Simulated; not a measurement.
# CsScCl3: a trial structure relaxed

Where does CsScCl3 go from the start given, structure reported for this formula (P6_3/mmc, No. 194)?

Method: DFT PBE, scalar-relativistic, plane waves, PAW.

**1. Starting point**

Symmetry: P6_3/mmc, No. 194, hexagonal system. The conventional cell has a = 7.350 Å, b = 7.350 Å, c = 6.045 Å, α = 90.00°, β = 90.00°, γ = 120.00°. Cs (site symmetry -6m2) has 12 Cl at 3.68 to 3.73 Å in its first shell of neighbours. Around Sc (site symmetry -3m) lie 6 Cl at 2.55 Å. Around Cl (site symmetry mm2) lie 2 Sc at 2.55 Å and 4 Cs at 3.68 to 3.73 Å.

Coordinates:

```xyz
10
Lattice="7.3500 0.0000 0.0000 -3.6750 6.3653 0.0000 0.0000 0.0000 6.0450" Properties=species:S:1:pos:R:3 pbc="T T T"
Cs    0.0000    4.2435    4.5337
Cs    3.6750    2.1218    1.5112
Sc    0.0000    0.0000    0.0000
Sc    0.0000    0.0000    3.0225
Cl   -1.8989    5.3398    1.5112
Cl    1.7761    1.0254    4.5337
Cl    0.0000    2.0509    1.5112
Cl    5.5739    1.0254    4.5337
Cl    1.8989    5.3398    1.5112
Cl    3.6750    4.3144    4.5337
```

**2. Quick check of gap, pressure and forces**

Contents of input.yaml:

```yaml
crystal:
  lattice:
    - [7.3500014212, 0.0, 0.0]
    - [-3.6750007106, 6.3652879486, 0.0]
    - [0.0, 0.0, 6.045]
  atoms:
    - { symbol: Cs, position: [0.3333333333, 0.6666666667, 0.75] }
    - { symbol: Cs, position: [0.6666666667, 0.3333333333, 0.25] }
    - { symbol: Sc, position: [0.0, 0.0, 0.0] }
    - { symbol: Sc, position: [0.0, 0.0, 0.5] }
    - { symbol: Cl, position: [0.1611, 0.8389, 0.25] }
    - { symbol: Cl, position: [0.3222, 0.1611, 0.75] }
    - { symbol: Cl, position: [0.1611, 0.3222, 0.25] }
    - { symbol: Cl, position: [0.8389, 0.1611, 0.75] }
    - { symbol: Cl, position: [0.6778, 0.8389, 0.25] }
    - { symbol: Cl, position: [0.8389, 0.6778, 0.75] }
basis:
  ecutwfc: 420
kpoints:
  mp_grid: { grid: [3, 3, 4] }
hamiltonian:
  xc: pbe
scf:
  occupations: { method: gaussian, width: 0.1 }
  lower_state_search: "off"
output:
  forces: true
  stress: true
  eigenvalues: true
```

The run is started by

```
$ dft run input.yaml --threads 1 --pin off --max-ram 2560MiB --backend cpu --events-out ev --progress --plain --runs-dir out
```

Standard output (excerpt; [...] marks lines left out):

```text
[...]
SCF converged after 8 iterations
Free energy (F): -22109.978517 eV
[...]
E sigma→0 (E₀):  -22109.964925 eV
Entropy (-TS):   -0.027184 eV (-2.718 meV/atom)
Fermi energy:    8.107800 eV
[...]
--- Forces (eV/Å), atoms counted from 1 ---
  atom   1  Cs     0.00000000     0.00000000     0.00000000
  atom   2  Cs     0.00000000    -0.00000000     0.00000000
  atom   3  Sc     0.00000000     0.00000000     0.00000000
  atom   4  Sc    -0.00000000     0.00000000     0.00000000
  atom   5  Cl     0.31966635    -0.18455945     0.00000000
  atom   6  Cl     0.31966635     0.18455945     0.00000000
  atom   7  Cl     0.00000000     0.36911891     0.00000000
  atom   8  Cl    -0.31966635     0.18455945     0.00000000
[...]
--- Stress (GPa, compression-positive) ---
        2.404353       0.000000       0.000000
       -0.000000       2.404353       0.000000
        0.000000       0.000000       1.047614
  P = ⅓ Tr σ = 1.9521 GPa (19.521 kbar)
--- Band table (eV; the first three rows and the last of 9) ---
[...]
```

Run time: 10 s. Hardware: 1 thread of Arm Neoverse V1, shared host; peak memory 0.52 GiB.

Read-out: pressure 2.0 GPa, largest force 0.37 eV/Å, gap on this mesh none (metal). By this gap the next run takes a mesh of 6×6×6.

[end of part 1 of 3]
